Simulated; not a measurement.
# Ga2O3: H on a O site, part 2 of 4

What does H on a O site do to the electrons of Ga2O3? The defect is relaxed in a supercell and its densities are compared with the perfect crystal's.

DFT PBE, scalar-relativistic, plane waves, PAW. Earlier steps stand in the parts before.

## (3) Relaxing the defect cell


The input, input.yaml:

```yaml
crystal:
  lattice:
    - [-4.997398, -2.885249, 4.48355]
    - [4.997398, -2.885249, 4.48355]
    - [0.0, 5.770499, 4.48355]
  atoms:
    - { symbol: Ga, position: [0.8487897591, 0.3535343755, 0.3502493775], spin: 0.5 }
    - { symbol: Ga, position: [0.355586, 0.855586, 0.355586] }
    - { symbol: Ga, position: [0.355586, 0.355586, 0.855586] }
    - { symbol: Ga, position: [0.855586, 0.855586, 0.855586] }
    - { symbol: Ga, position: [0.6436001469, 0.1460228823, 0.1398181269], spin: 0.5 }
    - { symbol: Ga, position: [0.144414, 0.644414, 0.144414] }
    - { symbol: Ga, position: [0.144414, 0.144414, 0.644414] }
    - { symbol: Ga, position: [0.644414, 0.644414, 0.644414] }
    - { symbol: Ga, position: [0.144414, 0.144414, 0.144414] }
    - { symbol: Ga, position: [0.6471755034, 0.6479183487, 0.1451915422], spin: 0.5 }
    - { symbol: Ga, position: [0.644414, 0.144414, 0.644414] }
    - { symbol: Ga, position: [0.144414, 0.644414, 0.644414] }
    - { symbol: Ga, position: [0.355586, 0.355586, 0.355586] }
    - { symbol: Ga, position: [0.855586, 0.855586, 0.355586] }
    - { symbol: Ga, position: [0.8547083134, 0.3546995752, 0.8514620384], spin: 0.5 }
    - { symbol: Ga, position: [0.355586, 0.855586, 0.855586] }
    - { symbol: H, position: [0.7517642636, 0.4058972973, 0.099917975], spin: 0.5 }
    - { symbol: O, position: [0.25, 0.901584, 0.098416] }
    - { symbol: O, position: [0.25, 0.401584, 0.598416] }
    - { symbol: O, position: [0.75, 0.901584, 0.598416] }
    - { symbol: O, position: [0.9035161157, 0.095561577, 0.2561965559] }
    - { symbol: O, position: [0.4019207045, 0.594823508, 0.2417929489] }
    - { symbol: O, position: [0.401584, 0.098416, 0.75] }
    - { symbol: O, position: [0.9009671177, 0.6088642793, 0.7493207639] }
    - { symbol: O, position: [0.5973044673, 0.2403302515, 0.4086259823] }
    - { symbol: O, position: [0.098416, 0.75, 0.401584] }
    - { symbol: O, position: [0.1033814664, 0.2436783505, 0.9010637798] }
    - { symbol: O, position: [0.6020903143, 0.7565009304, 0.9015936091] }
    - { symbol: O, position: [0.25, 0.098416, 0.401584] }
    - { symbol: O, position: [0.750595902, 0.6030587175, 0.3979330598] }
    - { symbol: O, position: [0.7489406843, 0.0971985034, 0.9021844179] }
    - { symbol: O, position: [0.25, 0.598416, 0.901584] }
    - { symbol: O, position: [0.400679639, 0.2474043127, 0.0949816927] }
    - { symbol: O, position: [0.909350534, 0.7539755681, 0.1003750617] }
    - { symbol: O, position: [0.901584, 0.25, 0.598416] }
    - { symbol: O, position: [0.401584, 0.75, 0.598416] }
    - { symbol: O, position: [0.1001998749, 0.4010023882, 0.2469619215] }
    - { symbol: O, position: [0.598416, 0.901584, 0.25] }
    - { symbol: O, position: [0.5905139427, 0.3957950896, 0.7548685157] }
    - { symbol: O, position: [0.098416, 0.901584, 0.75] }
magnetization:
  spin_polarized: true
basis:
  ecutwfc: 420
  fft_grid_basis: typed
kpoints:
  mp_grid: { grid: [3, 3, 3] }
hamiltonian:
  xc: pbe
  pseudopotentials: { kind: paw }
scf:
  occupations: { method: gaussian, width: 0.05 }
output:
  forces: true
  stress: false
  eigenvalues: false
  bader: false
  write_density: false
  volumetric_format: npy
  populations: true
relax:
  adjacent_minimum: "off"
  max_steps: 25
  f_tol: 0.05
```

Run with:

```
$ dft run input.yaml --threads 4 --pin off --max-ram 10240MiB --backend cpu --events-out ev --progress --plain --runs-dir out
```

Standard output:

```text
settings of this run that can trade accuracy for cost: output.eigenvalues: false. Do not mix this run's numbers with those of runs without the same settings; the input reference describes each key
Warning: RAYON_NUM_THREADS=4 ignored (pool sized by the plan → 4); use --threads N
Engine: dft, x86_64-unknown-linux-gnu
Pseudopotentials: kind: paw
Pseudopotential: Ga, paw, valence charge 13, recommended cutoff 420 eV (normal), Ga.paw
Pseudopotential: H, paw, valence charge 1, recommended cutoff 420 eV (normal), H.paw
Pseudopotential: O, paw, valence charge 6, recommended cutoff 420 eV (normal), O.paw
Functional definition: PBE
  parameter kappa = 0.804
  parameter beta = 0.06672455060314922
  exchange = pbe_x(kappa = kappa, mu = beta*pi^2/3)
  correlation = pbe_c(beta = beta)
Crystal: 40 atoms, lattice volume = 387.883 Å³
Basis set: ecut = 420 eV, 7599 PW (Γ), exchange–correlation on 100×100×100 points (8 copies of the dense FFT grid, shifted against one another)
Bands: 215, of which v1, the nominal top of the filled ones, is band 174 counted from 1 (173 counted from 0)
Symmetry: 1 space group operations
Space group: P1 (ITA 1), of the structure as read, at distance tolerance 7.3e-5 Å
Magnetic group: BNS 1.1 (UNI 1), of the structure as read, at distance tolerance 7.3e-5 Å
k-points: 14 of 27 (time reversal used)
Non-local potential: Ga, projectors of the file, l = 0: 2, l = 1: 2, l = 2: 3, l = 3: 1
Non-local potential: H, projectors of the file, l = 0: 2, l = 1: 1
Non-local potential: O, projectors of the file, l = 0: 2, l = 1: 2, l = 2: 1
PAW form: soft (Blöchl's): semilocal exchange-correlation on the pseudo side does not see the compensation charge
PAW one-centre angular grid: Ga, 590 points (default); XC on 64 Gauss nodes
PAW one-centre angular grid: H, 110 points (default); XC on 64 Gauss nodes
PAW one-centre angular grid: O, 110 points (default); XC on 64 Gauss nodes
Initial density: superposition of atomic densities (chi_scale 0.1, normalization cell, long waves kept (reshape's long-wave potential 0.37 eV rms))
Starting moments: Σ|m| = 2.5 μB on 5 of 40 sites
Initial wavefunctions: pseudopotential atomic-orbital guess
Functional: x = pbe(κ = 0.804, μ = 0.2195149727645171), c = pbe(β = 0.06672455060314922)
SCF iter   1: F=—  HF=-73611.834493 eV  |F-HF|=—  |Δ(HF+E_count)|=         —  Δρ=6.96e-2 (↑5.10e-2 ↓6.96e-2)  dr2=2.34e1  dr2_m=2.24e0  M=0.686 μB ∫|m|=0.730 μB  β_m=0.30  ethr=3.10e-3  ⟨swp⟩=5.1  Hψ=20286  notcnv=0  defer=394
preconditioner: auto → Kerker (q_TF=auto, 2.678 Å⁻¹)  [metal: Δε(μ)=0.009 eV  Ē_g=19.064 eV  σ=0.050 eV  W_gap=0.10  n_scr=122 (ndim 8)  ℏωp=35.1 eV  f_vac=0.000  D(μ)=5.12/eV (n_scr^D=26)]
spin=Collinear: Kerker preconditioning applied to the charge; magnetization (m = ρ↑ − ρ↓) channel mixes plain (no charge-response kernel on spin).
SCF iter   2: F=—  HF=-73607.753474 eV  |F-HF|=—  |Δ(HF+E_count)|=    4.08e0  Δρ=4.79e-2 (↑3.49e-2 ↓4.79e-2)  dr2=1.19e1  dr2_m=1.11e0  M=0.600 μB ∫|m|=0.645 μB  β_m=0.30  ethr=3.10e-3  ⟨swp⟩=3.0  Hψ=10296  notcnv=0  defer=999
SCF iter   3: F=—  HF=-73603.945844 eV  |F-HF|=—  |Δ(HF+E_count)|=    3.81e0  Δρ=1.68e-2 (↑1.44e-2 ↓1.68e-2)  dr2=1.51e0  dr2_m=5.56e-1  M=0.524 μB ∫|m|=0.559 μB  β_m=0.30  ethr=3.10e-3  ⟨swp⟩=2.1  Hψ=9400  notcnv=0  defer=999
SCF iter   4: F=—  HF=-73603.751250 eV  |F-HF|=—  |Δ(HF+E_count)|=   1.95e-1  Δρ=1.04e-2 (↑1.04e-2 ↓9.29e-3)  dr2=3.30e-1  dr2_m=2.80e-1  M=0.483 μB ∫|m|=0.515 μB  β_m=0.30  ethr=4.34e-4  ⟨swp⟩=2.4  Hψ=10743  notcnv=0  defer=996
SCF iter   5: F=—  HF=-73603.760445 eV  |F-HF|=—  |Δ(HF+E_count)|=   9.20e-3  Δρ=8.49e-3 (↑8.49e-3 ↓6.67e-3)  dr2=2.15e-1  dr2_m=1.41e-1  M=0.471 μB ∫|m|=0.503 μB  β_m=0.30  ethr=9.51e-5  ⟨swp⟩=2.8  Hψ=9833  notcnv=0  defer=992
SCF iter   6: F=—  HF=-73603.754532 eV  |F-HF|=—  |Δ(HF+E_count)|=   5.91e-3  Δρ=4.83e-3 (↑4.45e-3 ↓4.83e-3)  dr2=7.55e-2  dr2_m=6.98e-2  M=0.461 μB ∫|m|=0.493 μB  β_m=0.30  ethr=6.20e-5  ⟨swp⟩=2.0  Hψ=9412  notcnv=0  defer=992
SCF iter   7: F=—  HF=-73603.714303 eV  |F-HF|=—  |Δ(HF+E_count)|=   4.02e-2  Δρ=3.45e-3 (↑3.13e-3 ↓3.45e-3)  dr2=1.45e-2  dr2_m=3.51e-2  M=0.436 μB ∫|m|=0.469 μB  β_m=0.30  ethr=2.18e-5  ⟨swp⟩=2.0  Hψ=9412  notcnv=0  defer=992
Mixer restart at iter 7: flushing history
spin-set hold released at iteration 7 (site moments contracting): the magnetisation degrees of freedom join the quasi-Newton model from the next iteration; the mixer history was flushed
SCF iter   8: F=—  HF=-73603.723851 eV  |F-HF|=—  |Δ(HF+E_count)|=   9.55e-3  Δρ=2.48e-3 (↑2.24e-3 ↓2.48e-3)  dr2=1.11e-2  dr2_m=1.77e-2  M=0.426 μB ∫|m|=0.459 μB  β_m=0.65  ethr=4.18e-6  ⟨swp⟩=1.0  Hψ=6108  notcnv=0  defer=992
SCF iter   9: F=—  HF=-73603.736674 eV  |F-HF|=—  |Δ(HF+E_count)|=   1.28e-2  Δρ=3.54e-4 (↑3.54e-4 ↓2.74e-4)  dr2=3.41e-3  dr2_m=6.98e-5  M=0.384 μB ∫|m|=0.421 μB  β_m=0.71  ethr=3.20e-6  ⟨swp⟩=2.0  Hψ=9285  notcnv=0  defer=992
SCF iter  10: F=—  HF=-73603.736595 eV  |F-HF|=—  |Δ(HF+E_count)|=   7.98e-5  Δρ=1.76e-4 (↑1.76e-4 ↓1.71e-4)  dr2=1.79e-3  dr2_m=3.34e-5  M=0.370 μB ∫|m|=0.406 μB  β_m=0.78  ethr=9.82e-7  ⟨swp⟩=2.0  Hψ=8318  notcnv=0  defer=992
SCF iter  11: F=—  HF=-73603.736409 eV  |F-HF|=—  |Δ(HF+E_count)|=   1.86e-4  Δρ=1.13e-4 (↑1.13e-4 ↓8.99e-5)  dr2=3.56e-4  dr2_m=1.49e-5  M=0.342 μB ∫|m|=0.377 μB  β_m=0.89  ethr=5.15e-7  ⟨swp⟩=2.0  Hψ=9249  notcnv=0  defer=992
SCF iter  12: F=—  HF=-73603.736393 eV  |F-HF|=—  |Δ(HF+E_count)|=   1.60e-5  Δρ=7.18e-5 (↑6.03e-5 ↓7.18e-5)  dr2=5.97e-5  dr2_m=8.10e-6  M=0.324 μB ∫|m|=0.356 μB  β_m=0.94  ethr=1.80e-8  ⟨swp⟩=2.1  Hψ=18527  notcnv=0
SCF iter  13: F=—  HF=-73603.736411 eV  |F-HF|=—  |Δ(HF+E_count)|=   1.79e-5  Δρ=4.98e-5 (↑4.98e-5 ↓3.42e-5)  dr2=1.23e-5  dr2_m=3.84e-6  M=0.311 μB ∫|m|=0.341 μB  β_m=0.97  ethr=1.72e-8  ⟨swp⟩=3.4  Hψ=15781  notcnv=0
SCF iter  14: F=—  HF=-73603.736421 eV  |F-HF|=—  |Δ(HF+E_count)|=   1.07e-5  Δρ=3.16e-5 (↑3.16e-5 ↓2.73e-5)  dr2=8.91e-6  dr2_m=2.41e-6  M=0.303 μB ∫|m|=0.333 μB  β_m=0.99  ethr=3.54e-9  ⟨swp⟩=3.0  Hψ=15070  notcnv=0
SCF iter  15: F=—  HF=-73603.736431 eV  |F-HF|=—  |Δ(HF+E_count)|=   1.01e-5  Δρ=2.39e-5 (↑2.39e-5 ↓2.28e-5)  dr2=4.59e-6  dr2_m=9.02e-7  M=0.296 μB ∫|m|=0.324 μB  β_m=0.79  ethr=2.57e-9  ⟨swp⟩=3.2  Hψ=15464  notcnv=0
SCF iter  16: F=—  HF=-73603.736432 eV  |F-HF|=—  |Δ(HF+E_count)|=   8.33e-7  Δρ=1.23e-5 (↑1.23e-5 ↓9.44e-6)  dr2=1.57e-6  dr2_m=3.32e-7  M=0.290 μB ∫|m|=0.317 μB  β_m=0.90  ethr=1.32e-9  ⟨swp⟩=3.0  Hψ=14807  notcnv=0
SCF iter  17: F=-73603.736434 eV  HF=-73603.736434 eV  |F-HF|=2.48e-7  |Δ(HF+E_count)|=   1.51e-6  Δρ=6.75e-6 (↑6.75e-6 ↓4.64e-6)  dr2=4.84e-7  dr2_m=5.15e-8  M=0.284 μB ∫|m|=0.312 μB  ethr=4.53e-10  ⟨swp⟩=3.0  Hψ=12681  notcnv=0
SCF 1 converged in 17 iterations: F = -73603.736434 eV  dr2 = 4.84e-7
relax step   1: F+E_penalty+E_count = -73603.73643355 eV  Δ(F+E_penalty+E_count) = +0.000e0 eV  max|allowed force component| = 1.785e0 eV/Å  Δτ_max = 0.0000 Å  (17 SCF iters, dr2 threshold 6.25e-5 eV, accepted)
[... 23 lines left out ...]
relax step   2: F+E_penalty+E_count = -73604.24597380 eV  Δ(F+E_penalty+E_count) = -5.095e-1 eV  max|allowed force component| = 1.015e0 eV/Å  Δτ_max = 0.0747 Å  (11 SCF iters, dr2 threshold 1.00e-4 eV, accepted)
[... 10 lines left out ...]
relax step   3: F+E_penalty+E_count = -73604.50776535 eV  Δ(F+E_penalty+E_count) = -2.618e-1 eV  max|allowed force component| = 2.369e-1 eV/Å  Δτ_max = 0.1944 Å  (6 SCF iters, dr2 threshold 6.44e-5 eV, accepted)
[... 12 lines left out ...]
relax step   4: F+E_penalty+E_count = -73604.54032568 eV  Δ(F+E_penalty+E_count) = -3.256e-2 eV  max|allowed force component| = 1.252e-1 eV/Å  Δτ_max = 0.0366 Å  (7 SCF iters, dr2 threshold 3.51e-6 eV, accepted)
[... 13 lines left out ...]
relax step   5: F+E_penalty+E_count = -73604.54943606 eV  Δ(F+E_penalty+E_count) = -9.110e-3 eV  max|allowed force component| = 3.488e-2 eV/Å  Δτ_max = 0.0334 Å  (8 SCF iters, accepted)
SCF converged after 8 iterations
Magnetization: 0.0000 μB (173.5000 up, 173.5000 down)
Absolute magnetization: 0.0000 μB (∫|ρ↑−ρ↓|, with the PAW one-centre terms)
Spin contamination: 0.0000 ħ² per cell (⟨S²⟩ above its minimum at these occupations)
Per-site moments (μB) at R_I (Å): [(1.5109260690096393e-8, 0.7720996956418897), (-9.564243059252617e-9, 0.7924099321642945), (2.0026592290772832e-8, 0.792629268085118), (5.4554855941990844e-8, 0.7945540401049989), (1.5879214806517646e-8, 0.7713602312576666), (1.9822852704465302e-8, 0.7926616537256287), (-6.366980911739753e-9, 0.7921496219833791), (5.238328556057012e-8, 0.7938321388667664), (-1.4610366460035603e-8, 0.7886086875965481), (7.849316841329898e-7, 0.7400714163737304), (-6.525019718337396e-9, 0.7896857731660246), (9.271010250303188e-9, 0.7942094498501315), (-1.8393309667987534e-8, 0.7891107160935594), (-7.60858572383174e-9, 0.789598473611294), (7.781677189416612e-7, 0.7393448250848965), (8.869833652370991e-9, 0.794483809199258), (-3.3346661657474535e-7, 0.7393448250848965), (3.760403002055545e-8, 0.793698012912848), (4.643225852375051e-8, 0.7939800121177341), (1.9787737617863237e-7, 0.793247447963301), (-2.839649489758001e-8, 0.800825971076001), (4.833457687808473e-7, 0.7891107160935594), (9.025191343204395e-8, 0.7896857731660246), (5.184926557451324e-7, 0.7942094498501315), (-1.4459399471350775e-8, 0.8005023148102025), (9.060805741403554e-8, 0.789598473611294), (4.0109276132740847e-7, 0.7886086875965481), (5.66109012986609e-7, 0.794483809199258), (5.356206218512448e-9, 0.7984570895717622), (4.379422486244402e-7, 0.7858270518182796), (4.075942093523467e-7, 0.7846240349357825), (3.314929454840937e-8, 0.792629268085118), (4.527124566164757e-8, 0.7870586789797791), (3.86600936115773e-7, 0.7947149953192838), (-3.5052750879109684e-8, 0.7720996956418897), (1.2012008326215225e-7, 0.7924099321642945), (3.246121798744145e-8, 0.7879660401822873), (2.8346367178454637e-9, 0.7713602312576666), (3.8910410656079026e-7, 0.7942042514866281), (1.1158595580749837e-7, 0.7921496219833791)]
Free energy (F): -73604.549436 eV
Harris-Foulkes:  -73604.549436 eV  (|F-HF|=4.19e-9)
Internal energy: -73604.546697 eV  (E = F + TS)
E sigma→0 (E₀):  -73604.548066 eV
Entropy (-TS):   -0.002740 eV (-0.068 meV/atom)
Fermi energy:    13.200437 eV
--- Per-component energies (eV) ---
  E_band       = -21.523338
  E_kinetic    = 5938.528926
  E_local      = -34256.365685  (includes V_loc(G=0)·N_el)
  E_nonlocal   = 8038.809085
  E_hartree    = 15506.670463
  E_xc         = -2794.016176
  E_vxc        = -3090.897881  (∫ρ·V_xc dr)
  E_paw        = -35614.555902  (= ΣΔE_a)
  E_vpaw       = -7664.987117  (= ΣTr[D̂ρ^β])
  E_aug_tail   = 0.054270  (compensation charges beyond the density's cutoff)
  E_ewald      = -30423.671678
  E_smearing   = -0.002740  (= −TS)
  E_closure    = -0.000000  (closes the sum)
  Σ components = -73604.549436   (vs F -73604.549436, Δ=0.00e0)
--- Forces (eV/Å), atoms counted from 1 ---
  atom   1  Ga    -0.00319916    -0.02778242     0.02581762
  atom   2  Ga    -0.02299678    -0.01844557    -0.02731633
  atom   3  Ga    -0.02625351     0.02680953     0.00809305
  atom   4  Ga     0.00603553    -0.01486172     0.00703599
  atom   5  Ga     0.02702924     0.00414883     0.02604890
  atom   6  Ga    -0.00158201     0.03487917    -0.01270592
  atom   7  Ga    -0.00985115    -0.02401188     0.02494892
  atom   8  Ga     0.00825629    -0.00585482     0.02102675
  atom   9  Ga     0.00706036     0.01553139    -0.00154145
  atom  10  Ga    -0.00763237     0.02010989     0.01585995
  atom  11  Ga     0.01452699     0.01410374     0.02566444
  atom  12  Ga    -0.00033492     0.00090164     0.00096888
  atom  13  Ga    -0.00078726    -0.00246247     0.01329961
  atom  14  Ga    -0.00727657    -0.00181850    -0.02242745
  atom  15  Ga    -0.03349231     0.01233573     0.00386439
  atom  16  Ga    -0.00287822     0.01860564    -0.00397629
  atom  17  H     -0.00384019     0.01770873    -0.00327752
  atom  18  O      0.00668680    -0.01877623     0.01359643
  atom  19  O      0.01282506    -0.01579807    -0.02411237
  atom  20  O     -0.00262170     0.00928947    -0.00299666
  atom  21  O     -0.00905509     0.00906385    -0.01205154
  atom  22  O      0.02604823     0.01227092     0.00666106
  atom  23  O     -0.00473429    -0.01601296    -0.00927686
  atom  24  O      0.00402258     0.00001538    -0.02992247
  atom  25  O     -0.00870454     0.00168495    -0.00479206
  atom  26  O      0.01036944     0.00845787     0.00609323
  atom  27  O     -0.00873628    -0.01845765    -0.00241652
  atom  28  O     -0.00108830    -0.00650183     0.00670959
  atom  29  O      0.01517093    -0.00381509     0.00223320
  atom  30  O      0.00124273    -0.00411574    -0.01056515
  atom  31  O     -0.01070925    -0.00743150    -0.02372246
  atom  32  O      0.01334505    -0.01990638     0.00667637
  atom  33  O      0.00048757    -0.00707416     0.00787731
  atom  34  O     -0.01673877    -0.00774992     0.01588741
  atom  35  O      0.01784460     0.00115850    -0.00775383
  atom  36  O     -0.01440370     0.00246884     0.01609974
  atom  37  O      0.01510044    -0.00605120    -0.01607894
  atom  38  O     -0.00408067    -0.00730899     0.00342782
  atom  39  O      0.00625925     0.00079972    -0.02567888
  atom  40  O      0.00868265     0.02390731    -0.01728084
  max |Σ_I F_I| component: 1.40e-5 eV/Å
--- Relaxed structure (5 steps of the walk, 5 accepted, 0 SCFs on fresh bases) ---
  F+E_penalty+E_count = -73604.54943606 eV   max|allowed force component| = 3.488e-2 eV/Å
  atoms:
    - { symbol: Ga, position: [0.8613699626630227, 0.3526278756689093, 0.3718790952002782] }
    - { symbol: Ga, position: [0.35200965712946386, 0.854227914830657, 0.357878568396919] }
    - { symbol: Ga, position: [0.3563907278953789, 0.35689731600964575, 0.8550554451074199] }
    - { symbol: Ga, position: [0.8563802490834014, 0.8554990893931393, 0.8554877169274387] }
    - { symbol: Ga, position: [0.6383107334602298, 0.1269651686093674, 0.1463883651436989] }
    - { symbol: Ga, position: [0.14406508808009127, 0.6444708856516592, 0.14285422498804715] }
    - { symbol: Ga, position: [0.14755257157376234, 0.1421958319088844, 0.6459896733772952] }
    - { symbol: Ga, position: [0.6438776467147032, 0.6441905090163673, 0.6437891970855703] }
    - { symbol: Ga, position: [0.1432695904452058, 0.14474163072701535, 0.14303448750602024] }
    - { symbol: Ga, position: [0.6451090054343994, 0.6421479664912132, 0.14487877896773438] }
    - { symbol: Ga, position: [0.6420457650821274, 0.1429597197637637, 0.6428023094085703] }
    - { symbol: Ga, position: [0.1443695221687225, 0.6431577119727782, 0.6453590530660125] }
    - { symbol: Ga, position: [0.35684018435076986, 0.356209845969669, 0.35498411457334017] }
    - { symbol: Ga, position: [0.8584595045754824, 0.8567469455124619, 0.3565782750381748] }
    - { symbol: Ga, position: [0.8546291123455324, 0.35516747105024327, 0.8575546022309828] }
    - { symbol: Ga, position: [0.35608224137327904, 0.8545494337218416, 0.8563687707692031] }
    - { symbol: H, position: [0.7505983695875421, 0.42845725205619906, 0.07156767728760971] }
    - { symbol: O, position: [0.2506728535553824, 0.9029641585700043, 0.09908539281399908] }
    - { symbol: O, position: [0.24983919861721043, 0.40066476758295383, 0.5969026990800382] }
    - { symbol: O, position: [0.7502917885990108, 0.9019185428796521, 0.5977225044688792] }
    - { symbol: O, position: [0.8961447072758173, 0.10689714258746869, 0.24635408306087708] }
    - { symbol: O, position: [0.4001405130365951, 0.5968490232528816, 0.24866277858518485] }
    - { symbol: O, position: [0.4018649072205787, 0.0979223724866129, 0.7498773506820413] }
    - { symbol: O, position: [0.901582030049297, 0.5983237924364346, 0.7499836095770219] }
    - { symbol: O, position: [0.6039286484532398, 0.25318026023880796, 0.39293252674219964] }
    - { symbol: O, position: [0.09865618308630592, 0.7499720374476293, 0.4018987725507124] }
    - { symbol: O, position: [0.0999879848600676, 0.2510869052124106, 0.9025844331719989] }
    - { symbol: O, position: [0.5989167080075916, 0.7500773591742281, 0.9016815453029694] }
    - { symbol: O, position: [0.25003799359627055, 0.10013927885305171, 0.39977328975908266] }
    - { symbol: O, position: [0.7527113726763328, 0.5939388570772101, 0.40054966929763436] }
    - { symbol: O, position: [0.7479911696260745, 0.09939567104411107, 0.9057450574466568] }
    - { symbol: O, position: [0.2501821036766101, 0.5981558722462094, 0.9015161790447621] }
    - { symbol: O, position: [0.4084025884541269, 0.2538658661001429, 0.09800640219507437] }
    - { symbol: O, position: [0.9020793234915716, 0.7526849232333495, 0.099537394529982] }
    - { symbol: O, position: [0.9027491533101464, 0.2446570589951857, 0.6060401088332621] }
    - { symbol: O, position: [0.4013611933149329, 0.7490521788154278, 0.5987450156796547] }
    - { symbol: O, position: [0.09193388448108711, 0.40152605191252744, 0.24587879595599568] }
    - { symbol: O, position: [0.5972715866160957, 0.8934136012228018, 0.2553937830591539] }
    - { symbol: O, position: [0.5983280611368205, 0.4005010020171003, 0.747378828640602] }
    - { symbol: O, position: [0.09906486409572202, 0.9010346634599851, 0.7506687936479035] }
--- Löwdin populations: 40 sites ---
  site symbol       q [e]    m [muB]
     0     Ga     12.0140     0.0000
     1     Ga     11.9929    -0.0000
     2     Ga     11.9953     0.0000
     3     Ga     11.9980     0.0000
     4     Ga     12.0133     0.0000
     5     Ga     11.9954     0.0000
     6     Ga     11.9929    -0.0000
     7     Ga     11.9976     0.0000
     8     Ga     11.9951    -0.0000
     9     Ga     12.1221     0.0000
    10     Ga     11.9961    -0.0000
    11     Ga     11.9949     0.0000
    12     Ga     11.9950    -0.0000
    13     Ga     11.9960    -0.0000
    14     Ga     12.1222     0.0000
    15     Ga     11.9954     0.0000
    16      H      1.1320    -0.0000
    17      O      6.6400     0.0000
    18      O      6.6399     0.0000
    19      O      6.6336     0.0000
    20      O      6.6326    -0.0000
    21      O      6.6343     0.0000
    22      O      6.6361     0.0000
    23      O      6.6377     0.0000
    24      O      6.6329     0.0000
    25      O      6.6358     0.0000
    26      O      6.6342     0.0000
    27      O      6.6378     0.0000
    28      O      6.6390    -0.0000
    29      O      6.6321     0.0000
    30      O      6.6320     0.0000
    31      O      6.6378     0.0000
    32      O      6.6401     0.0000
    33      O      6.6386     0.0000
    34      O      6.6347    -0.0000
    35      O      6.6390     0.0000
    36      O      6.6402     0.0000
    37      O      6.6344    -0.0000
    38      O      6.6385     0.0000
    39      O      6.6392     0.0000
  spilling = 0.002913 (of n_electrons = 347.000000)
settings of this run that can trade accuracy for cost: output.eigenvalues: false. Do not mix this run's numbers with those of runs without the same settings; the input reference describes each key
```

It took 3.6 min on 4 threads of Intel Xeon 6975P-C (Granite Rapids), shared host; peak memory 2.9 GiB.

| step | energy from step 1 (eV) | largest force component (eV/Å) |
| --- | --- | --- |
| 1 | 0.000 | 1.785 |
| 2 | -0.510 | 1.015 |
| 3 | -0.771 | 0.237 |
| 4 | -0.804 | 0.125 |
| 5 | -0.813 | 0.035 |

(Part 2 of 4 ends here.)
